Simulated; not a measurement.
# FeGe2 (I4/mcm): the volume at zero pressure, part 3 of 4

Where does the pressure of FeGe2 (I4/mcm) vanish?

DFT r²SCAN, scalar-relativistic, plane waves, PAW. Earlier steps stand in the parts before.

**4. Next volume, run 3**

Contents of input.yaml:

```yaml
crystal:
  lattice:
    - [-2.9616010892, 2.9616010892, 2.4506683244]
    - [2.9616010892, -2.9616010892, 2.4506683244]
    - [2.9616010892, 2.9616010892, -2.4506683244]
  atoms:
    - { symbol: Fe, position: [0.75, 0.75, 0.0], spin: 2.19 }
    - { symbol: Fe, position: [0.25, 0.25, 0.0], spin: 2.19 }
    - { symbol: Ge, position: [0.1546505209, 0.6546505209, 0.8093010419] }
    - { symbol: Ge, position: [0.3453494791, 0.1546505209, 0.5] }
    - { symbol: Ge, position: [0.6546505209, 0.8453494791, 0.5] }
    - { symbol: Ge, position: [0.8453494791, 0.3453494791, 0.1906989581] }
basis:
  ecutwfc: 500
  ecutrho_ratio: 4
kpoints:
  mp_grid: { grid: [10, 10, 10] }
hamiltonian:
  xc: r2scan
scf:
  occupations: { method: gaussian, width: 0.05 }
output:
  forces: true
  stress: true
  eigenvalues: true
  populations: true
magnetization:
  spin_polarized: true
relax:
  f_tol: 0.01
  max_steps: 40
  cell: { stress_tol: 0.1, fix: [volume] }
```

Started as:

```bash
$ dft run input.yaml --threads 2 --pin off --max-ram 5120MiB --backend cpu --events-out ev --progress --plain --runs-dir out
```

Standard output:

```text
Warning: RAYON_NUM_THREADS=2 ignored (pool sized by the plan → 2); use --threads N
Engine: dft, x86_64-unknown-linux-gnu
Pseudopotentials: kind: paw
Pseudopotential: Fe, paw, valence charge 16, recommended cutoff 500 eV (meta_gga), Fe.paw
Pseudopotential: Ge, paw, valence charge 14, recommended cutoff 500 eV (meta_gga), Ge.paw
Functional definition: r2SCAN
  parameter k0 = 0.174
  parameter k1 = 0.065
  parameter a1 = 4.9479
  exchange = r2scan_x(k0 = k0, k1 = k1, a1 = a1)
  correlation = r2scan_c
Crystal: 6 atoms, lattice volume = 85.980 Å³
Basis set: ecut = 500 eV, 2185 PW (Γ), exchange–correlation on 144×144×144 points (64 copies of the dense FFT grid, shifted against one another)
Bands: 56, of which v1, the nominal top of the filled ones, is band 44 counted from 1 (43 counted from 0)
Symmetry: 16 space group operations
Space group: I4/mcm (ITA 140), of the structure as read, at distance tolerance 4.4e-5 Å
Magnetic group: BNS 140.541 (UNI 1201), of the structure as read, at distance tolerance 4.4e-5 Å
k-points: 102 of 1000
Non-local potential: Fe, projectors of the file, l = 0: 3, l = 1: 2, l = 2: 3, l = 3: 1
Non-local potential: Ge, projectors of the file, l = 0: 2, l = 1: 2, l = 2: 3, l = 3: 1
PAW form: soft (Blöchl's): semilocal exchange-correlation on the pseudo side does not see the compensation charge
PAW frozen core: Fe, regenerated for the run's functional (the file was generated under x = pbe(κ = 0.804, μ = 0.2195149727645171), c = pbe(β = 0.06672455060314922))
PAW frozen core: Ge, regenerated for the run's functional (the file was generated under x = pbe(κ = 0.804, μ = 0.2195149727645171), c = pbe(β = 0.06672455060314922))
PAW one-centre angular grid: Fe, 590 points (default); XC on 160 Gauss nodes
PAW one-centre angular grid: Ge, 590 points (default); XC on 160 Gauss nodes
Initial density: superposition of atomic densities (chi_scale 0.1, normalization cell)
Starting moments: Σ|m| = 4.38 μB on 2 of 6 sites
Initial wavefunctions: pseudopotential atomic-orbital guess
Functional: x = r2scan, c = r2scan; τ floored in thin density (d = 2e-4 eV/Å³)
iter 1 solved again at ethr=1.59e-3 eV; its pass at ethr=3.10e-3 eV (dr2=1.40e0 eV) is discarded
SCF iter   1: F=—  HF=-26180.602863 eV  |F-HF|=—  |Δ(HF+E_count)|=         —  Δρ=3.57e-2 (↑1.81e-2 ↓3.57e-2)  dr2=1.54e0  dr2_τ=1.67e-2  dr2_m=1.93e-1  M=3.695 μB ∫|m|=4.684 μB  β_m=1.00  ethr=1.59e-3  ⟨swp⟩=2.8  Hψ=55348  notcnv=0
Mixer restart at iter 1: flushing history
preconditioner: auto → Kerker (q_TF=auto, 2.739 Å⁻¹)  [metal: Δε(μ)=0.005 eV  Ē_g=19.802 eV  σ=0.050 eV  W_gap=0.06  n_scr=34 (ndim 8)  ℏωp=34.0 eV  f_vac=0.000  D(μ)=3.39/eV (n_scr^D=18)]
spin=Collinear: Kerker preconditioning applied to the charge; magnetization (m = ρ↑ − ρ↓) channel mixes plain (no charge-response kernel on spin).
SCF iter   2: F=—  HF=-26180.812458 eV  |F-HF|=—  |Δ(HF+E_count)|=   2.10e-1  Δρ=1.70e-2 (↑1.52e-2 ↓1.70e-2)  dr2=1.29e0  dr2_τ=2.41e-3  dr2_m=1.66e-2  M=3.561 μB ∫|m|=4.851 μB  β_m=1.00  ethr=1.59e-3  ⟨swp⟩=3.0  Hψ=20161  notcnv=0  defer=804  κ⁻¹=1.0e0(r=1)
SCF iter   3: F=—  HF=-26181.455016 eV  |F-HF|=—  |Δ(HF+E_count)|=   6.43e-1  Δρ=1.53e-2 (↑1.36e-2 ↓1.53e-2)  dr2=1.28e0  dr2_τ=9.85e-4  dr2_m=3.01e-3  M=3.523 μB ∫|m|=4.834 μB  β_m=1.00  ethr=1.47e-3  ⟨swp⟩=2.0  Hψ=14591  notcnv=0  defer=999  κ⁻¹=1.0e-2(r=2)
SCF iter   4: F=—  HF=-26182.771839 eV  |F-HF|=—  |Δ(HF+E_count)|=    1.32e0  Δρ=8.51e-3 (↑8.51e-3 ↓7.85e-3)  dr2=6.20e-1  dr2_τ=7.62e-4  dr2_m=1.22e-3  M=3.432 μB ∫|m|=4.673 μB  β_m=1.00  ethr=1.46e-3  ⟨swp⟩=2.9  Hψ=16184  notcnv=0  defer=1018  κ⁻¹=6.9e-3(r=3)
SCF iter   5: F=—  HF=-26181.770978 eV  |F-HF|=—  |Δ(HF+E_count)|=    1.00e0  Δρ=8.26e-3 (↑7.38e-3 ↓8.26e-3)  dr2=8.86e-2  dr2_τ=2.14e-3  dr2_m=1.09e-3  M=3.314 μB ∫|m|=4.496 μB  β_m=1.00  ethr=7.05e-4  ⟨swp⟩=3.0  Hψ=22041  notcnv=0  defer=955  κ⁻¹=5.2e-3(r=4)
SCF iter   6: F=—  HF=-26182.592629 eV  |F-HF|=—  |Δ(HF+E_count)|=         —  Δρ=5.34e-3 (↑5.34e-3 ↓2.44e-3)  dr2=2.98e-2  dr2_τ=3.60e-4  dr2_m=2.45e-3  M=3.281 μB ∫|m|=4.552 μB  β_m=1.00  ethr=1.01e-4  ⟨swp⟩=3.0  Hψ=24502  notcnv=0  defer=949
Mixer restart at iter 6: flushing history
SCF iter   7: F=—  HF=-26182.638680 eV  |F-HF|=—  |Δ(HF+E_count)|=   4.61e-2  Δρ=3.64e-3 (↑3.54e-3 ↓3.64e-3)  dr2=3.22e-2  dr2_τ=3.07e-4  dr2_m=2.47e-5  M=3.291 μB ∫|m|=4.548 μB  β_m=1.00  ethr=3.39e-5  ⟨swp⟩=2.0  Hψ=13354  notcnv=0  defer=968  κ⁻¹=1.0e0(r=1)
SCF iter   8: F=—  HF=-26182.654079 eV  |F-HF|=—  |Δ(HF+E_count)|=   1.54e-2  Δρ=3.47e-3 (↑3.10e-3 ↓3.47e-3)  dr2=2.89e-2  dr2_τ=2.68e-4  dr2_m=5.25e-5  M=3.296 μB ∫|m|=4.554 μB  β_m=1.00  ethr=3.39e-5  ⟨swp⟩=1.8  Hψ=12201  notcnv=0  defer=970  κ⁻¹=4.3e-2(r=2)
SCF iter   9: F=—  HF=-26182.697548 eV  |F-HF|=—  |Δ(HF+E_count)|=   4.35e-2  Δρ=1.01e-3 (↑1.01e-3 ↓8.46e-4)  dr2=4.79e-3  dr2_τ=1.08e-5  dr2_m=1.05e-5  M=3.325 μB ∫|m|=4.617 μB  β_m=1.00  ethr=3.28e-5  ⟨swp⟩=2.1  Hψ=21685  notcnv=0  defer=970  κ⁻¹=8.0e-4(r=3)
SCF iter  10: F=—  HF=-26182.696987 eV  |F-HF|=—  |Δ(HF+E_count)|=   5.62e-4  Δρ=5.09e-4 (↑5.09e-4 ↓4.55e-4)  dr2=3.62e-4  dr2_τ=8.38e-6  dr2_m=9.85e-5  M=3.320 μB ∫|m|=4.612 μB  β_m=1.00  ethr=5.45e-6  ⟨swp⟩=2.0  Hψ=19242  notcnv=0  defer=973  κ⁻¹=1.6e-4(r=4)
SCF iter  11: F=—  HF=-26182.697405 eV  |F-HF|=—  |Δ(HF+E_count)|=   4.18e-4  Δρ=1.80e-4 (↑1.49e-4 ↓1.80e-4)  dr2=6.07e-5  dr2_τ=2.36e-7  dr2_m=1.04e-6  M=3.319 μB ∫|m|=4.605 μB  β_m=1.00  ethr=4.11e-7  ⟨swp⟩=2.0  Hψ=20701  notcnv=0  defer=974  κ⁻¹=1.3e-4(r=5)
SCF iter  12: F=—  HF=-26182.697449 eV  |F-HF|=—  |Δ(HF+E_count)|=   4.43e-5  Δρ=1.32e-4 (↑1.03e-4 ↓1.32e-4)  dr2=3.33e-5  dr2_τ=1.67e-7  dr2_m=5.55e-7  M=3.317 μB ∫|m|=4.602 μB  β_m=1.00  ethr=6.90e-8  ⟨swp⟩=1.5  Hψ=11847  notcnv=0  defer=974  κ⁻¹=1.0e-4(r=6)
SCF iter  13: F=—  HF=-26182.697558 eV  |F-HF|=—  |Δ(HF+E_count)|=   1.09e-4  Δρ=6.18e-5 (↑6.18e-5 ↓3.59e-5)  dr2=1.86e-6  dr2_τ=2.90e-8  dr2_m=1.21e-6  M=3.311 μB ∫|m|=4.597 μB  β_m=1.00  ethr=3.79e-8  ⟨swp⟩=2.0  Hψ=20440  notcnv=0  defer=973  κ⁻¹=8.6e-6(r=7)
SCF iter  14: F=—  HF=-26182.697557 eV  |F-HF|=—  |Δ(HF+E_count)|=   1.07e-6  Δρ=3.58e-5 (↑2.99e-5 ↓3.58e-5)  dr2=1.68e-6  dr2_τ=1.98e-8  dr2_m=2.85e-7  M=3.311 μB ∫|m|=4.597 μB  β_m=1.00  ethr=2.11e-9  ⟨swp⟩=2.0  Hψ=20478  notcnv=0  defer=973  κ⁻¹=8.1e-6(r=8)
SCF iter  15: F=—  HF=-26182.697578 eV  |F-HF|=—  |Δ(HF+E_count)|=   2.08e-5  Δρ=3.04e-5 (↑1.44e-5 ↓3.04e-5)  dr2=7.25e-7  dr2_τ=7.50e-9  dr2_m=2.26e-7  M=3.309 μB ∫|m|=4.595 μB  β_m=1.00  ethr=1.90e-9  ⟨swp⟩=2.0  Hψ=20441  notcnv=0  defer=974  κ⁻¹=1.2e-6(r=8)
SCF iter  16: F=—  HF=-26182.697584 eV  |F-HF|=—  |Δ(HF+E_count)|=   6.38e-6  Δρ=1.87e-5 (↑1.33e-5 ↓1.87e-5)  dr2=5.08e-7  dr2_τ=2.43e-9  dr2_m=1.26e-8  M=3.308 μB ∫|m|=4.593 μB  β_m=1.00  ethr=8.24e-10  ⟨swp⟩=2.0  Hψ=20449  notcnv=0  defer=974  κ⁻¹=7.9e-7(r=8)
SCF iter  17: F=—  HF=-26182.697586 eV  |F-HF|=—  |Δ(HF+E_count)|=   1.43e-6  Δρ=1.07e-5 (↑9.15e-6 ↓1.07e-5)  dr2=1.44e-7  dr2_τ=1.54e-9  dr2_m=4.16e-9  M=3.307 μB ∫|m|=4.592 μB  β_m=1.00  ethr=5.77e-10  ⟨swp⟩=2.0  Hψ=20481  notcnv=0  defer=974  κ⁻¹=1.8e-6(r=8)
SCF iter  18: F=—  HF=-26182.697586 eV  |F-HF|=—  |Δ(HF+E_count)|=   3.12e-7  Δρ=3.78e-6 (↑3.78e-6 ↓3.54e-6)  dr2=4.27e-8  dr2_τ=2.28e-10  dr2_m=6.00e-10  M=3.306 μB ∫|m|=4.592 μB  β_m=1.00  ethr=1.64e-10  ⟨swp⟩=2.1  Hψ=20490  notcnv=0  defer=974  κ⁻¹=8.7e-6(r=8)
SCF iter  19: F=-26182.697586 eV  HF=-26182.697586 eV  |F-HF|=5.45e-9  |Δ(HF+E_count)|=   5.37e-8  Δρ=1.41e-6 (↑1.23e-6 ↓1.41e-6)  dr2=3.49e-9  dr2_τ=3.80e-11  dr2_m=2.12e-10  M=3.307 μB ∫|m|=4.592 μB  ethr=4.85e-11  ⟨swp⟩=7.4  Hψ=45709  notcnv=0
SCF 1 converged in 19 iterations: F = -26182.697586 eV  dr2 = 3.49e-9
relax step   1: F+E_penalty+E_count = -26182.69758603 eV  Δ(F+E_penalty+E_count) = +0.000e0 eV  max|allowed force component| = 1.705e-3 eV/Å  Δτ_max = 0.0000 Å  P = +0.114 GPa  Ω = 85.980 Å³  fix = [volume]  reactions: volume +0.114 GPa  (19 SCF iters, dr2 threshold 1.00e-7 eV, accepted)
[... 14 lines left out ...]
relax step   2: F+E_penalty+E_count = -26182.69761562 eV  Δ(F+E_penalty+E_count) = -2.958e-5 eV  max|allowed force component| = 1.069e-3 eV/Å  Δτ_max = 0.0001 Å  P = +0.104 GPa  Ω = 85.980 Å³  energy of the carried Pulay correction = +6.956e-7 eV  fix = [volume]  reactions: volume +0.104 GPa  (7 SCF iters, dr2 threshold 3.86e-8 eV, accepted)
[... 19 lines left out ...]
relax step   3: F+E_penalty+E_count = -26182.69761199 eV  Δ(F+E_penalty+E_count) = +3.626e-6 eV  max|allowed force component| = 1.071e-3 eV/Å  Δτ_max = 0.0000 Å  P = +0.104 GPa  Ω = 85.980 Å³  fix = [volume]  reactions: volume +0.104 GPa  stress off target by 1.61e-4 GPa on what of the cell is left free  SCF on the basis re-selected at this cell (its energy is not comparable with the rows above)  (14 SCF iters)
basis re-selected at this cell: Δ(F+E_penalty+E_count) = +3.626e-6 eV, ΔP = +0.000 GPa vs the last step (what re-selecting the basis moved, of the pressure what is left beyond the Pulay correction that the steps carried, after the strain that the cell walked since its last selection, with what the two solves' SCF thresholds leave and, on support functions, any second-order correction that the steps lacked; it is no measure of the basis error at this ecutwfc). This SCF's stress stands 1.61e-4 GPa from its target on what of the cell is left free (relax.cell.stress_tol is 1.00e-1 GPa) and its largest allowed force component is 1.07e-3 eV/Å (relax.f_tol is 1.00e-2 eV/Å): within both
SCF converged after 14 iterations
Stability not checked: this state was not tested for a lower state beside it, because the mixer in use, unlike msr1, does not test its closes by its own steps (another_mixer; see scf.mixing.algorithm and scf.lower_state_search)
Magnetization: 3.3042 μB (45.6521 up, 42.3479 down)
Absolute magnetization: 4.5933 μB (∫|ρ↑−ρ↓|, with the PAW one-centre terms)
Spin contamination: 0.3416 ħ² per cell (⟨S²⟩ above its minimum at these occupations)
Per-site moments (μB) at R_I (Å): [(1.950410491043985, 1.0114731577664664), (1.9504104910439848, 1.0114731577664664), (-0.07983873180804335, 1.0536057252747764), (-0.07983873180804357, 1.0536057252747764), (-0.07983873180804414, 1.0536057252747764), (-0.07983873180804404, 1.0536057252747764)]
Free energy (F): -26182.697612 eV
Harris-Foulkes:  -26182.697612 eV  (|F-HF|=2.18e-11)
Internal energy: -26182.694196 eV  (E = F + TS)
E sigma→0 (E₀):  -26182.695904 eV
Entropy (-TS):   -0.003416 eV (-0.569 meV/atom)
Fermi energy:    15.098654 eV
--- Per-component energies (eV) ---
  E_band       = -855.114155
  E_kinetic    = 1153.415027
  E_local      = -12715.431308  (includes V_loc(G=0)·N_el)
  E_nonlocal   = 2119.530630
  E_hartree    = 5549.194269
  E_xc         = -506.457625
  E_vxc        = -613.817856  (∫ρ·V_xc dr)
  E_paw        = -10889.937215  (= ΣΔE_a)
  E_vpaw       = -1937.258093  (= ΣTr[D̂ρ^β])
  E_aug_tail   = 0.000585  (compensation charges beyond the density's cutoff)
  E_vtau       = 40.058933  (kinetic-family band-sum trace: ∫τ·v_τ [+ j·A + Jᵃ·Aᵃ] dr)
  E_ewald      = -10888.086546
  E_core_change = -4.922013  (= ΣΔE_core)
  E_smearing   = -0.003416  (= −TS)
  E_closure    = -0.000000  (closes the sum)
  Σ components = -26182.697612   (vs F -26182.697612, Δ=0.00e0)
--- Forces (eV/Å), atoms counted from 1 ---
  atom   1  Fe    -0.00000000     0.00000000     0.00000000
  atom   2  Fe     0.00000000     0.00000000     0.00000000
  atom   3  Ge    -0.00107097    -0.00107097    -0.00000000
  atom   4  Ge    -0.00107097     0.00107097     0.00000000
  atom   5  Ge     0.00107097    -0.00107097     0.00000000
  atom   6  Ge     0.00107097     0.00107097    -0.00000000
  max |Σ_I F_I| component: 1.13e-17 eV/Å
--- Stress (GPa, compression-positive) ---
        0.104111       0.000000       0.000000
        0.000000       0.104111       0.000000
        0.000000       0.000000       0.104353
  P = ⅓ Tr σ = 0.1042 GPa (1.042 kbar)
--- Band table (eV; the first three rows and the last of 204) ---
  k-point 0 ↑: bands = ["-76.7226", "-76.6868", "-41.8229", "-41.5287", "-41.3233", "-41.3233", "-41.2911", "-41.2911", "-10.3639", "-10.3475", "-10.3432", "-10.3343", "-10.3112", "-10.3112", "-10.3062", "-10.3062", "-10.2813", "-10.2658", "-10.2602", "-10.2602", "-10.2512", "-10.2397", "-10.2272", "-10.2272", "-10.2178", "-10.1814", "-10.1814", "-10.1789", "0.9392", "7.2942", "8.2834", "8.2834", "10.5085", "10.5085", "10.5846", "10.8643", "11.3078", "11.7991", "12.4396", "12.4585", "12.4585", "12.7444", "13.0656", "13.1030", "13.1030", "13.2773", "14.7995", "14.7995", "14.9323", "15.1082", "19.3035", "20.4025", "20.7118", "20.7118", "22.1660", "23.9288"]
[... 3 lines left out ...]
--- Relaxed structure (2 steps of the walk, 2 accepted, 1 SCFs on fresh bases) ---
  F+E_penalty+E_count = -26182.69761199 eV   max|allowed force component| = 1.071e-3 eV/Å   (the final SCF, on the basis selected at the relaxed cell)
  cell:  # Å, volume = 85.9800 Å³
    - [-2.9607628665395724, 2.9607628665395724, 2.452056140039919]
    - [2.9607628665395724, -2.9607628665395724, 2.452056140039919]
    - [2.9607628665395724, 2.9607628665395724, -2.452056140039919]
  atoms:
    - { symbol: Fe, position: [0.7499999999999999, 0.7499999999999999, 1.9067005126451213e-22] }
    - { symbol: Fe, position: [0.25, 0.25, 1.9067005126451385e-22] }
    - { symbol: Ge, position: [0.15464052933849057, 0.6546405293384906, 0.8092810586769812] }
    - { symbol: Ge, position: [0.34535947066150935, 0.15464052933849057, 0.4999999999999999] }
    - { symbol: Ge, position: [0.6546405293384905, 0.8453594706615093, 0.4999999999999999] }
    - { symbol: Ge, position: [0.8453594706615093, 0.3453594706615094, 0.19071894132301873] }
--- Löwdin populations: 6 sites ---
  site symbol       q [e]    m [muB]
     0     Fe     15.5377     1.9670
     1     Fe     15.5377     1.9670
     2     Ge     14.1415    -0.1467
     3     Ge     14.1415    -0.1467
     4     Ge     14.1415    -0.1467
     5     Ge     14.1415    -0.1467
  spilling = 0.004074 (of n_electrons = 88.000000)
```

Wall time 9.8 min (2 threads of Intel Xeon at 2.50GHz (Skylake/Cascade Lake), shared host); peak memory 1.3 GiB.

How the relaxation went:

| step | energy from step 1 (meV/atom) | largest force component (eV/Å) | pressure (GPa) | volume (Å³/atom) |
| --- | --- | --- | --- | --- |
| 1 | 0.0 | 0.002 | 0.11 | 14.330 |
| 2 | 0.0 | 0.001 | 0.10 | 14.330 |
| 3 | 0.0 | 0.001 | 0.10 | 14.330 |

Step 1 is the start. Step 3 repeats the geometry before it on a plane-wave basis chosen anew for the final cell, which leaves the energy as it was. The run keeps the 16 symmetry operations that it found, so it can't reach a distortion that breaks them.

Read off: volume 14.330 Å³/atom, pressure 0.10 GPa, no gap, moments in the atoms' spheres Fe 1.95; Ge -0.08 μB.

(Part 3 of 4 ends here.)
